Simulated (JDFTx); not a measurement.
# RuW (P-6m2) in JDFTx: reference runs, part 2 of 2

JDFTx 1.7.0 (patched build). Earlier steps stand in the parts before.

## 3. Single point, PBEsol (atoms moved at random, drawn with an rms of 0.05 Å)

RuW.in

```
lattice \
    5.2285104717    -2.6142552359     0.0000000000 \
    0.0000000000     4.5280228924     0.0000000000 \
    0.0000000000     0.0000000000     8.4324113890
coords-type Lattice
ion W      0.6666240000     0.3403730000     0.0008930000 1
ion Ru    -0.0090050000     0.0029530000     0.5001120000 1

ion-species pseudo/W.upf
ion-species pseudo/Ru.upf
elec-cutoff 42 336
elec-ex-corr gga-PBEsol
kpoint-folding 11 11 6
elec-smearing Fermi 0.0018374661
elec-n-bands 22
electronic-SCF nIterations 100 energyDiffThreshold 1e-09
electronic-minimize nIterations 30 energyDiffThreshold 1e-7
converge-empty-states yes
forces-output-coords Cartesian

dump-name run.$VAR
dump End Ecomponents EigStats BandEigs Kpoints Forces Stress
```

Potentials or basis: PseudoDojo-SR-PBEsol-0.4.1-standard with smoothed tails.

On the command line:

```
> jdftx -c 1 -i RuW.in -o RuW.out
```

Log:

```text
*************** JDFTx 1.7.0 (patched build) ***************

Input parsed successfully to the following command list (including defaults):

basis kpoint-dependent
converge-empty-states yes
coords-type Lattice
core-overlap-check vector
coulomb-interaction Periodic
davidson-band-ratio 1.1
dump End Forces BandEigs EigStats Ecomponents Stress Kpoints
dump-name run.$VAR
elec-cutoff 42 336
elec-eigen-algo Davidson
elec-ex-corr gga-PBEsol
elec-n-bands 22 1
elec-smearing Fermi 0.00183747
electronic-minimize  \
	dirUpdateScheme      FletcherReeves \
	linminMethod         DirUpdateRecommended \
	nIterations          30 \
	history              15 \
	knormThreshold       0 \
	maxThreshold         no \
	energyDiffThreshold  1e-07 \
	nEnergyDiff          2 \
	convergeAll          no \
	alphaTstart          1 \
	alphaTmin            1e-10 \
	updateTestStepSize   yes \
	alphaTreduceFactor   0.1 \
	alphaTincreaseFactor 3 \
	nAlphaAdjustMax      3 \
	wolfeEnergy          0.0001 \
	wolfeGradient        0.9 \
	abortOnFailedStep    no \
	fdTest               no
electronic-scf  \
	nIterations	100 \
	energyDiffThreshold	1e-09 \
	residualThreshold	1e-07 \
	mixFraction	0.5 \
	qMetric	0.8 \
	history	10 \
	nEigSteps	2 \
	eigDiffThreshold	1e-08 \
	mixedVariable	Density \
	qKerker	0.8 \
	qKappa	-1 \
	verbose	no \
	mixFractionMag	1.5
exchange-regularization WignerSeitzTruncated
fluid None
fluid-ex-corr lda-TF lda-PZ
fluid-gummel-loop 10 1.000000e-05
fluid-minimize  \
	dirUpdateScheme      PolakRibiere \
	linminMethod         DirUpdateRecommended \
	nIterations          100 \
	history              15 \
	knormThreshold       0 \
	maxThreshold         no \
	energyDiffThreshold  0 \
	nEnergyDiff          2 \
	convergeAll          no \
	alphaTstart          1 \
	alphaTmin            1e-10 \
	updateTestStepSize   yes \
	alphaTreduceFactor   0.1 \
	alphaTincreaseFactor 3 \
	nAlphaAdjustMax      3 \
	wolfeEnergy          0.0001 \
	wolfeGradient        0.9 \
	abortOnFailedStep    no \
	fdTest               no
fluid-solvent H2O 55.338 ScalarEOS \
	epsBulk 78.4 \
	pMol 0.92466 \
	epsInf 1.77 \
	Pvap 1.06736e-10 \
	sigmaBulk 4.62e-05 \
	Rvdw 2.61727 \
	Res 1.42 \
	tauNuc 343133 \
	poleEl 15 7 1
forces-output-coords Cartesian
ion W   0.666624000000000   0.340373000000000   0.000893000000000 1
ion Ru  -0.009005000000000   0.002953000000000   0.500112000000000 1
ion-species pseudo/W.upf
ion-species pseudo/Ru.upf
ion-width 0
ionic-minimize  \
	dirUpdateScheme      L-BFGS \
	linminMethod         DirUpdateRecommended \
	nIterations          0 \
	history              15 \
	knormThreshold       0.0001 \
	maxThreshold         no \
	energyDiffThreshold  1e-06 \
	nEnergyDiff          2 \
	convergeAll          no \
	alphaTstart          1 \
	alphaTmin            1e-10 \
	updateTestStepSize   yes \
[... 56 lines left out ...]
R =
[      5.22851     -2.61426            0  ]
[            0      4.52802            0  ]
[            0            0      8.43241  ]
unit cell volume = 199.636
G =
[    1.20172   0.693811         -0  ]
[          0    1.38762          0  ]
[          0         -0   0.745123  ]
Minimum fftbox size, Smin = [  44  44  72  ]
Chosen fftbox size, S = [  48  48  72  ]

---------- Initializing tighter grid for wavefunction operations ----------
R =
[      5.22851     -2.61426            0  ]
[            0      4.52802            0  ]
[            0            0      8.43241  ]
unit cell volume = 199.636
G =
[    1.20172   0.693811         -0  ]
[          0    1.38762          0  ]
[          0         -0   0.745123  ]
Minimum fftbox size, Smin = [  32  32  52  ]
Chosen fftbox size, S = [  32  32  54  ]

---------- Exchange Correlation functional ----------
Initalized PBEsol GGA exchange.
Initalized PBEsol GGA correlation.

---------- Setting up pseudopotentials ----------
Width of ionic core gaussian charges (only for fluid interactions / plotting) set to 0

Reading pseudopotential file 'pseudo/W.upf':
  'W' pseudopotential, 'PBESOL' functional
  Generated using ONCVPSP code by D. R. Hamann
  14 valence electrons, 4 orbitals, 8 projectors, 1001 radial grid points, with lMax = 3
    5S    l: 0   occupation:  2.0   eigenvalue: -2.907164
    5P    l: 1   occupation:  6.0   eigenvalue: -1.588366
    5D    l: 2   occupation:  4.0   eigenvalue: -0.165815
    6S    l: 0   occupation:  2.0   eigenvalue: -0.211168
  Core radius for overlap checks: 2.00 bohrs.

Reading pseudopotential file 'pseudo/Ru.upf':
  'Ru' pseudopotential, 'PBESOL' functional
  Generated using ONCVPSP code by D. R. Hamann
  16 valence electrons, 4 orbitals, 6 projectors, 1001 radial grid points, with lMax = 2
    4S    l: 0   occupation:  2.0   eigenvalue: -2.804534
    4P    l: 1   occupation:  6.0   eigenvalue: -1.704433
    4D    l: 2   occupation:  7.0   eigenvalue: -0.191717
    5S    l: 0   occupation:  1.0   eigenvalue: -0.156874
  Core radius for overlap checks: 1.34 bohrs.

Initialized 2 species with 2 total atoms.

Folded 1 k-points by 11x11x6 to 726 k-points.

---------- Setting up k-points, bands, fillings ----------
Adding inversion symmetry to k-mesh for non-inversion-symmetric unit cell.
Reduced to 364 k-points under symmetry.
Computing the number of bands and number of electrons
Calculating initial fillings.
nElectrons:  30.000000   nBands: 22   nStates: 364

----- Setting up reduced wavefunction bases (one per k-point) -----
average nbasis = 2595.368 , ideal nbasis = 2595.412

---------- Setting up ewald sum ----------
Optimum gaussian width for ewald sums = 2.077230 bohr.
Real space sum over 1521 unit cells with max indices [  6  6  4  ]
Reciprocal space sum over 2057 terms with max indices [  5  5  8  ]

---------- Allocating electronic variables ----------
Initializing wave functions:  linear combination of atomic orbitals
Note: number of bands (22) exceeds available atomic orbitals (20)
W pseudo-atom occupations:   s ( 2 2 )  p ( 6 )  d ( 4 )
Ru pseudo-atom occupations:   s ( 2 0 )  p ( 6 )  d ( 8 )
	FillingsUpdate:  mu: +1.170502132  nElectrons: 30.000000
LCAOMinimize: Iter:   0  F: -159.9828521976379818  |grad|_K:  1.542e-02  alpha:  1.000e+00
LCAOMinimize: 	Step increased F by 1.300539e+00, reducing alpha to 4.545374e-02.
	FillingsUpdate:  mu: +1.091221365  nElectrons: 30.000000
LCAOMinimize: Iter:   1  F: -162.4768907790751200  |grad|_K:  1.412e-02  alpha:  4.545e-02  linmin: -1.651e-01  cgtest:  6.976e-01
[... 21 lines of inner loops ...]
LCAOMinimize: Iter:   9  F: -164.2850077747083901  |grad|_K:  2.988e-07  alpha:  6.852e-01  linmin:  3.483e-03  cgtest: -1.533e-02
	FillingsUpdate:  mu: +0.850767695  nElectrons: 30.000000
LCAOMinimize: Iter:  10  F: -164.2850077759511294  |grad|_K:  1.823e-07  alpha:  1.584e-01  linmin: -2.298e-05  cgtest:  2.929e-03
LCAOMinimize: Converged (|Delta F|<1.000000e-06 for 2 iters).

-------- Electronic minimization -----------
Will mix electronic density at each iteration.
	FillingsUpdate:  mu: +0.850767695  nElectrons: 30.000000
	FillingsUpdate:  mu: +0.835590923  nElectrons: 30.000000
SCF: Cycle:  0   F: -164.351035666364737   dF: -6.603e-02   |Residual|: 1.173e-01   |deigs|: 8.351e-02
	FillingsUpdate:  mu: +0.823176928  nElectrons: 30.000000
SCF: Cycle:  1   F: -164.339053878963028   dF: +1.198e-02   |Residual|: 7.944e-02   |deigs|: 2.275e-02
	FillingsUpdate:  mu: +0.823118713  nElectrons: 30.000000
SCF: Cycle:  2   F: -164.358348886553557   dF: -1.930e-02   |Residual|: 5.108e-02   |deigs|: 1.401e-02
	FillingsUpdate:  mu: +0.818438337  nElectrons: 30.000000
SCF: Cycle:  3   F: -164.367750714994173   dF: -9.402e-03   |Residual|: 1.165e-02   |deigs|: 7.266e-03
	FillingsUpdate:  mu: +0.819292919  nElectrons: 30.000000
SCF: Cycle:  4   F: -164.367887484226031   dF: -1.368e-04   |Residual|: 6.212e-03   |deigs|: 1.729e-03
	FillingsUpdate:  mu: +0.818946909  nElectrons: 30.000000
SCF: Cycle:  5   F: -164.368049912427892   dF: -1.624e-04   |Residual|: 1.047e-03   |deigs|: 6.108e-04
	FillingsUpdate:  mu: +0.818830398  nElectrons: 30.000000
SCF: Cycle:  6   F: -164.368051988349009   dF: -2.076e-06   |Residual|: 5.965e-04   |deigs|: 1.857e-04
	FillingsUpdate:  mu: +0.818890986  nElectrons: 30.000000
SCF: Cycle:  7   F: -164.368052975314271   dF: -9.870e-07   |Residual|: 6.790e-05   |deigs|: 9.517e-05
	FillingsUpdate:  mu: +0.818885819  nElectrons: 30.000000
SCF: Cycle:  8   F: -164.368052998793104   dF: -2.348e-08   |Residual|: 1.262e-05   |deigs|: 1.091e-05
	FillingsUpdate:  mu: +0.818885418  nElectrons: 30.000000
SCF: Cycle:  9   F: -164.368053001510930   dF: -2.718e-09   |Residual|: 5.614e-06   |deigs|: 5.457e-06
	FillingsUpdate:  mu: +0.818886074  nElectrons: 30.000000
SCF: Cycle: 10   F: -164.368053002352667   dF: -8.417e-10   |Residual|: 2.236e-06   |deigs|: 4.833e-06
	FillingsUpdate:  mu: +0.818886020  nElectrons: 30.000000
SCF: Cycle: 11   F: -164.368053002581036   dF: -2.284e-10   |Residual|: 7.070e-07   |deigs|: 5.024e-06
SCF: Converged (|Delta E|<1.000000e-09 for 2 iters).

Setting wave functions to eigenvectors of Hamiltonian
Converging empty states (this may take a while): |deigs|: 2.913e-05

# Stress tensor in Cartesian coordinates [Eh/a0^3]:
[  0.000134123  8.41815e-06 -2.75327e-07  ]
[  8.41815e-06  0.000125214 -1.41408e-07  ]
[ -2.75327e-07 -1.41408e-07  0.000275285  ]

# Ionic positions in lattice coordinates:
ion W   0.666624000000000   0.340373000000000   0.000893000000000 1
ion Ru  -0.009005000000000   0.002953000000000   0.500112000000000 1

# Forces in Cartesian coordinates:
force W  -0.001114173212326  -0.000560293700928  -0.000362930076652 1
force Ru   0.001113985893867   0.000559028327821   0.000361713349888 1

# Energy components:
   Eewald =     -140.3268542709638496
       EH =       23.2573063072423629
     Eloc =      -99.5066803045155694
      Enl =       20.2903566240352085
      Exc =      -33.4444610160462332
 Exc_core =       12.4809334190927661
       KE =       52.8818764353279036
-------------------------------------
     Etot =     -164.3675228058274058
       TS =        0.0005301967536264
-------------------------------------
        F =     -164.3680530025810356

IonicMinimize: Iter:   0  F: -164.368053002581036  |grad|_K:  7.496e-04
IonicMinimize: None of the convergence criteria satisfied after 0 iterations.

#--- Lowdin population analysis ---
# oxidation-state W +0.197
# oxidation-state Ru -0.009

Dumping 'run.eigStats' ...
	eMin: -1.885133 at state 0 ( [ +0.000000 +0.000000 +0.000000 ] spin 0 )
	HOMO: +0.818583 at state 154 ( [ +0.181818 -0.181818 +0.000000 ] spin 0 )
	mu  : +0.818886
	LUMO: +0.818929 at state 35 ( [ +0.090909 +0.000000 +0.166667 ] spin 0 )
	eMax: +1.407329 at state 100 ( [ +0.181818 +0.000000 +0.000000 ] spin 0 )
	HOMO-LUMO gap: +0.000346
	Optical gap  : +0.003952 at state 100 ( [ +0.181818 +0.000000 +0.000000 ] spin 0 )
Done!
```

Wall time 6 min (1 thread of AMD EPYC 9R45 (Zen 5), shared host); peak memory 1.1 GiB.

What came out:

| Quantity | Value |
| --- | --- |
| Free energy | -4472.6826 eV |
| Pressure | -5.2 GPa |
| Largest force | 0.067 eV/Å |
| Band gap on the k mesh | none (metal or under the smearing width) |

Forces on the atoms (eV/Å):
```
W   -0.057 -0.029 -0.019
Ru   0.057  0.029  0.019
```

Stress tensor (GPa, compression positive):
```
-3.95 -0.25  0.01
-0.25 -3.68  0.00
 0.01  0.00 -8.10
```

Levels at points of the mesh, in eV from the Fermi level:
| k point | band 12 | band 13 | band 14 | band 15 | band 16 | band 17 | band 18 | band 19 |
| --- | --- | --- | --- | --- | --- | --- | --- | --- |
| (0.00, 0.00, 0.00) | -1.80 | -1.37 | -0.32 | -0.23 | -0.05 | -0.03 | 1.19 | 3.71 |
| (0.00, 0.00, 0.50) | -2.00 | -1.99 | -1.45 | -1.21 | -1.18 | 1.51 | 1.56 | 3.63 |

Spin-orbit coupling is left out, which matters for the levels of W.
